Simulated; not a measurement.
**ZnBiO: from a guess to a relaxed structure**

Aim: relax a trial structure of ZnBiO and see where it ends.

Program: an electronic-structure code. Level of theory: DFT PBE, scalar-relativistic, plane waves, PAW. These are calculated values, not measurements.

1 further run of the same task is left out (it didn't finish).

### Step 1. Starting point

Symmetry: Pmmm, No. 47, orthorhombic system. Conventional cell: a = 3.638 Å, b = 3.673 Å, c = 3.786 Å, α = 90.00°, β = 90.00°, γ = 90.00°. Zn (site symmetry mmm) is surrounded by 2 O at 1.89 Å. Bi (site symmetry mmm) is surrounded by 4 O at 2.58 Å. Around O (site symmetry mmm) lie 2 Zn at 1.89 Å and 4 Bi at 2.58 Å.

Structure file:

```cif
data_structure
_symmetry_space_group_name_H-M 'P 1'
_symmetry_Int_Tables_number 1
_cell_length_a 3.6380
_cell_length_b 3.6730
_cell_length_c 3.7862
_cell_angle_alpha 90.000
_cell_angle_beta 90.000
_cell_angle_gamma 90.000
_cell_volume 50.59
loop_
_atom_site_label
_atom_site_type_symbol
_atom_site_fract_x
_atom_site_fract_y
_atom_site_fract_z
_atom_site_occupancy
Zn1 Zn 0.50000 0.50000 0.50000 1
Bi1 Bi 0.00000 0.00000 0.00000 1
O1 O 0.50000 0.50000 0.00000 1
```

Recipe of the guess: species swapped into a database cell of TmCoC (Pmmm, No. 47), with Bi on the Tm sites, Zn on the Co sites and O on the C sites. Its size is a rough estimate.

### Step 2. A first look at the guess

File input.yaml:

```yaml
crystal:
  lattice:
    - [3.63800714, 0.0, 0.0]
    - [0.0, 3.67297117, 0.0]
    - [0.0, 0.0, 3.78616649]
  atoms:
    - { symbol: Zn, position: [0.5, 0.5, 0.5] }
    - { symbol: Bi, position: [0.0, 0.0, 0.0] }
    - { symbol: O, position: [0.5, 0.5, 0.0] }
basis:
  ecutwfc: 420
kpoints:
  mp_grid: { grid: [6, 6, 4] }
hamiltonian:
  xc: pbe
scf:
  occupations: { method: gaussian, width: 0.1 }
  lower_state_search: "off"
output:
  forces: true
  stress: true
  eigenvalues: true
```

On the command line:

```console
$ dft run input.yaml --threads 1 --pin off --max-ram 2560MiB --backend cpu --events-out ev --progress --plain --runs-dir out
```

Standard output, shortened:

```text
Warning: RAYON_NUM_THREADS=1 ignored (pool sized by the plan → 1); use --threads N
[...]
Pseudopotentials: kind: paw
Pseudopotential: Zn, paw, valence charge 12, recommended cutoff 420 eV (normal), Zn.paw
Pseudopotential: Bi, paw, valence charge 15, recommended cutoff 420 eV (normal), Bi.paw
Pseudopotential: O, paw, valence charge 6, recommended cutoff 420 eV (normal), O.paw
Functional definition: PBE
[...]
Crystal: 3 atoms, lattice volume = 50.592 Å³
Basis set: ecut = 420 eV, 977 PW (Γ), exchange–correlation on 50×50×54 points (8 copies of the dense FFT grid, shifted against one another)
Bands: 21, of which v1, the nominal top of the filled ones, is band 17 counted from 1 (16 counted from 0)
Symmetry: 8 space group operations
[...]
E sigma→0 (E₀):  -16281.197673 eV
Entropy (-TS):   -0.001702 eV (-0.567 meV/atom)
Fermi energy:    12.643467 eV
[...]
--- Forces (eV/Å), atoms counted from 1 ---
  atom   1  Zn     0.00000000     0.00000000     0.00000000
  atom   2  Bi     0.00000000     0.00000000     0.00000000
  atom   3  O      0.00000000     0.00000000     0.00000000
[...]
--- Stress (GPa, compression-positive) ---
       13.495108       0.000000       0.000000
        0.000000      13.678769       0.000000
        0.000000       0.000000      17.686849
  P = ⅓ Tr σ = 14.9536 GPa (149.536 kbar)
--- Band table (eV; the first three rows and the last of 48) ---
  k-point 0: bands = ["-11.2025", "-11.1102", "-11.0918", "-11.0125", "-11.0087", "-8.0220", "0.7261", "4.6806", "4.8377", "4.8869", "4.8896", "5.5236", "5.7442", "6.5691", "6.6484", "11.3100", "13.5987", "15.0542", "15.1480", "16.7848", "21.0030"]
[...]
```

Wall time 2.3 s (1 thread of Intel Xeon at 2.60GHz (Ice Lake), shared host); peak memory 0.42 GiB.

From the probe: pressure 15.0 GPa, largest force 0.00 eV/Å, gap on this mesh none (metal). A cheap, loose relaxation comes first.

(Continued in part 2 of 3.)
